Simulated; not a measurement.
# MgO (Periclase): under pressure, part 2 of 4

Aim: for MgO (Periclase), put it under pressure.

DFT PBEsol, scalar-relativistic, plane waves, PAW.

## (3) Phonons at Γ at 5 GPa

The COD entry's cell or inner coordinates are ideal or old and differ from later refinements, so a difference from it is no clean test against experiment.

Input file input.yaml:

```yaml
crystal:
  lattice:
    - [0.0, 2.0862311334, 2.0862311334]
    - [2.0862311334, 0.0, 2.0862311334]
    - [2.0862311334, 2.0862311334, 0.0]
  atoms:
    - { symbol: Mg, position: [0.0, 0.0, 0.0] }
    - { symbol: O, position: [0.5, 0.5, 0.5] }
basis:
  ecutwfc: 420
kpoints:
  mp_grid: { grid: [10, 10, 10] }
hamiltonian:
  xc: pbesol
scf:
  occupations: { method: fixed }
output:
  eigenvalues: true
phonons:
  method: dfpt
  dielectric: true
  rigid_motions: translations
  eigenvectors: true
```

Command:

```console
dft run input.yaml --threads 1 --pin off --max-ram 2560MiB --backend cpu --events-out ev --progress --plain --runs-dir out
```

The program printed:

```text
Warning: RAYON_NUM_THREADS=1 ignored (pool sized by the plan → 1); use --threads N
Engine: dft, x86_64-unknown-linux-gnu
Pseudopotentials: kind: paw
Pseudopotential: Mg, paw, valence charge 10, recommended cutoff 420 eV (normal), Mg.paw
Pseudopotential: O, paw, valence charge 6, recommended cutoff 420 eV (normal), O.paw
Functional definition: PBEsol
  exchange = pbesol_x
  correlation = pbesol_c
Crystal: 2 atoms, lattice volume = 18.160 Å³
Basis set: ecut = 420 eV, 339 PW (Γ), exchange–correlation on 40×40×40 points (8 copies of the dense FFT grid, shifted against one another)
Bands: 12, of which v1, the nominal top of the filled ones, is band 8 counted from 1 (7 counted from 0)
Symmetry: 48 space group operations
k-points: 102 of 1000 (irreducible under 8 space group operations, time reversal used)
Non-local potential: Mg, projectors of the file, l = 0: 3, l = 1: 2, l = 2: 1
Non-local potential: O, projectors of the file, l = 0: 2, l = 1: 2, l = 2: 1
PAW form: soft (Blöchl's): semilocal exchange-correlation on the pseudo side does not see the compensation charge
PAW frozen core: Mg, regenerated for the run's functional, and the local potential with it (the file was generated under x = pbe(κ = 0.804, μ = 0.2195149727645171), c = pbe(β = 0.06672455060314922))
PAW frozen core: O, regenerated for the run's functional, and the local potential with it (the file was generated under x = pbe(κ = 0.804, μ = 0.2195149727645171), c = pbe(β = 0.06672455060314922))
PAW one-centre angular grid: Mg, 110 points (default); XC on 64 Gauss nodes
PAW one-centre angular grid: O, 110 points (default); XC on 64 Gauss nodes
Initial density: superposition of atomic densities (neutral atoms: chi_scale 0, normalization atom), corrected by the library's trained network
Initial wavefunctions: pseudopotential atomic-orbital guess
Functional: x = pbesol(κ = 0.804, μ = 0.12345679012345678), c = pbesol(β = 0.046)
SCF iter   1: F=—  HF=-2475.873142 eV  |F-HF|=—  |Δ(HF+E_count)|=         —  Δρ=1.51e-2  dr2=3.25e-2  ethr=1.77e-3  ⟨swp⟩=4.8  Hψ=6392  notcnv=0  defer=184
preconditioner: auto → none  [insulator: Δε(μ)=4.785 eV  Ē_g=18.616 eV  n_scr=8 (ndim 8)  ℏωp=24.6 eV  f_vac=0.000  ε∞_Penn≈2.8]
SCF iter   2: F=—  HF=-2475.864923 eV  |F-HF|=—  |Δ(HF+E_count)|=   8.22e-3  Δρ=6.89e-3  dr2=5.49e-3  ethr=2.03e-4  ⟨swp⟩=2.1  Hψ=2519  notcnv=0  defer=199
SCF iter   3: F=—  HF=-2475.863152 eV  |F-HF|=—  |Δ(HF+E_count)|=   1.77e-3  Δρ=8.98e-4  dr2=7.48e-5  ethr=3.43e-5  ⟨swp⟩=2.0  Hψ=1765  notcnv=0  defer=202
SCF iter   4: F=—  HF=-2475.863132 eV  |F-HF|=—  |Δ(HF+E_count)|=   1.96e-5  Δρ=1.57e-4  dr2=1.75e-6  ethr=4.67e-7  ⟨swp⟩=2.0  Hψ=1670  notcnv=0  defer=149
SCF iter   5: F=—  HF=-2475.863134 eV  |F-HF|=—  |Δ(HF+E_count)|=   1.72e-6  Δρ=2.47e-5  dr2=4.50e-8  ethr=1.09e-8  ⟨swp⟩=2.6  Hψ=2094  notcnv=0  defer=2
SCF iter   6: F=—  HF=-2475.863134 eV  |F-HF|=—  |Δ(HF+E_count)|=   5.13e-8  Δρ=2.46e-6  dr2=2.79e-10  ethr=2.81e-10  ⟨swp⟩=2.4  Hψ=1960  notcnv=0  defer=2
SCF iter   7: F=-2475.863134 eV  HF=-2475.863134 eV  |F-HF|=4.55e-12  |Δ(HF+E_count)|=  4.20e-10  Δρ=2.33e-7  dr2=4.12e-12  ethr=1.00e-12  ⟨swp⟩=7.8  Hψ=6566  notcnv=0
SCF 1 converged in 7 iterations: F = -2475.863134 eV  dr2 = 4.12e-12
NSCF: frozen V_eff on 2 k-points
DFPT response loops at Γ: preconditioner auto → none (the input reference at scf.mixing.eps_inf says where Resta's filter doesn't serve); β = 0.50; Broyden in place of MSR1
SCF converged after 7 iterations
Free energy (F): -2475.863134 eV
Harris-Foulkes:  -2475.863134 eV  (|F-HF|=4.55e-12)
Internal energy: -2475.863134 eV  (E = F + TS)
E sigma→0 (E₀):  -2475.863134 eV
Fermi energy:    8.370428 eV
--- Per-component energies (eV) ---
  E_band       = -286.150017
  E_kinetic    = 255.830098
  E_local      = -1583.066940  (includes V_loc(G=0)·N_el)
  E_nonlocal   = 143.807297
  E_hartree    = 546.300727
  E_xc         = -104.196896
  E_vxc        = -134.274995  (∫ρ·V_xc dr)
  E_paw        = -433.030418  (= ΣΔE_a)
  E_vpaw       = -61.049562  (= ΣTr[D̂ρ^β])
  E_aug_tail   = 0.002577  (compensation charges beyond the density's cutoff)
  E_ewald      = -1301.603729
  E_core_change = 0.094150  (= ΣΔE_core)
  E_smearing   = -0.000000  (= −TS)
  E_closure    = 0.000000  (closes the sum)
  Σ components = -2475.863134   (vs F -2475.863134, Δ=0.00e0)
--- Band table (eV; the first three rows and the last of 102) ---
  k-point 0: bands = ["-63.3877", "-30.2991", "-30.2991", "-30.2991", "-8.9721", "8.3704", "8.3704", "8.3704", "13.2819", "24.2034", "24.2034", "24.2034"]
  k-point 1: bands = ["-63.3867", "-30.3088", "-30.3000", "-30.3000", "-8.8550", "7.7033", "8.2992", "8.2992", "13.9124", "22.9165", "24.4527", "24.4527"]
  k-point 2: bands = ["-63.3842", "-30.3342", "-30.3025", "-30.3025", "-8.5330", "6.3385", "8.1178", "8.1178", "15.1015", "21.4075", "24.9704", "24.9704"]
  k-point 101: bands = ["-63.3740", "-30.3660", "-30.3501", "-30.3345", "-7.2497", "4.9048", "5.7389", "6.5680", "19.3756", "20.4560", "20.6537", "24.5633"]
--- Phonons (Γ-DFPT): 2 representative perturbations + reference, on 102 of 1000 k-points (Σ response iterations 6) ---
  k mesh reduced under 8 symmetry operations, with k and −k counted as one. Each operation leaves every solved perturbation unchanged. A smaller set is not considered because the run solves the response to a homogeneous field
  ASR residual: 1.376e-4 → 0.000e0 eV/Å²; symmetrization residual: 1.002e-7 eV/Å²
  ASR residual per site (eV/Å²): 9.13e-5 1.38e-4
  Γ frequencies (cm⁻¹): 0.00 0.00 0.00 415.44 415.44 415.44
  ε∞ (high-frequency dielectric tensor):
        3.210700    -0.000000     0.000000
        0.000000     3.210700    -0.000000
        0.000000     0.000000     3.210700
  ε⁰ (static dielectric tensor: ions relaxed, cell fixed):
        9.510537     0.000000    -0.000000
        0.000000     9.510537    -0.000000
       -0.000000    -0.000000     9.510537
  ε⁰ − ε∞ (ionic part):
        6.299837     0.000000    -0.000000
        0.000000     6.299837    -0.000000
       -0.000000    -0.000000     6.299837
  softest optical mode at Γ: 415.44 cm⁻¹; the repairs (sum rule, projections) moved no ω² at Γ by more than (1.53 cm⁻¹)²
  Born effective charges Z* (e; rows j = field, columns β = displacement):
    site 0:
         1.96761    0.00000   -0.00000
         0.00000    1.96761    0.00000
         0.00000   -0.00000    1.96761
    site 1:
        -1.96761   -0.00000    0.00000
        -0.00000   -1.96761    0.00000
         0.00000    0.00000   -1.96761
  Z* charge neutrality: 2.244e-6 e pre-enforcement
  k-mesh period / interband length: 29.5 Å / 1.39 Å = 21.15 at k = (0.0000, 0.0000, 0.0000), direct gap 4.911 eV — 14 or more, which is no proof of convergence
  optical modes at Γ without the LO–TO term, one row a degenerate level:
      ω (cm⁻¹)  modes    IR ((D/Å)²/amu)
        415.44      3            27.7729
  optical modes at Γ + LO–TO along q̂ = [1.0000, 0.0000, 0.0000]:
      ω (cm⁻¹)  modes    IR ((D/Å)²/amu)
        415.44      2            18.5152
        715.00      1             9.2576
  optical modes at Γ + LO–TO along q̂ = [0.0000, 1.0000, 0.0000]:
      ω (cm⁻¹)  modes    IR ((D/Å)²/amu)
        415.44      2            18.5152
        715.00      1             9.2576
  optical modes at Γ + LO–TO along q̂ = [0.0000, 0.0000, 1.0000]:
      ω (cm⁻¹)  modes    IR ((D/Å)²/amu)
        415.44      2            18.5152
        715.00      1             9.2576
```

It took 22 s on 1 thread of Intel Xeon at 2.50GHz (Skylake/Cascade Lake), shared host; peak memory 0.39 GiB.

Optical levels at the zone centre, without the three acoustic modes and without the macroscopic field of LO modes (i: imaginary):

```tsv
cm⁻¹	THz	modes	IR intensity ((D/Å)²/amu)
415	12.45	3	27.77
```

Born effective charges (e), diagonal parts, one row a distinct site:

```tsv
atom	Z*xx	Z*yy	Z*zz	mean
Mg1	1.97	1.97	1.97	1.97
O2	-1.97	-1.97	-1.97	-1.97
```

Each polar mode adds Δε = (4.92064×10⁷/V)·S/ν² along x (S its oscillator strength in e²/amu, ν in cm⁻¹, V = 18.16 Å³):

```tsv
ν (cm⁻¹)	S_xx	Δε
415.4	0.4013	6.30
```

The sum is 6.30; with ε∞,xx = 3.21 that makes 9.51, and the run's static tensor has 9.51.

For a wave vector along x the longitudinal modes lie at 715 cm⁻¹. The Lyddane–Sachs–Teller product Π(ν_LO/ν_TO)² = 2.96 matches ε0/ε∞ = 2.96.

[end of part 2 of 4]
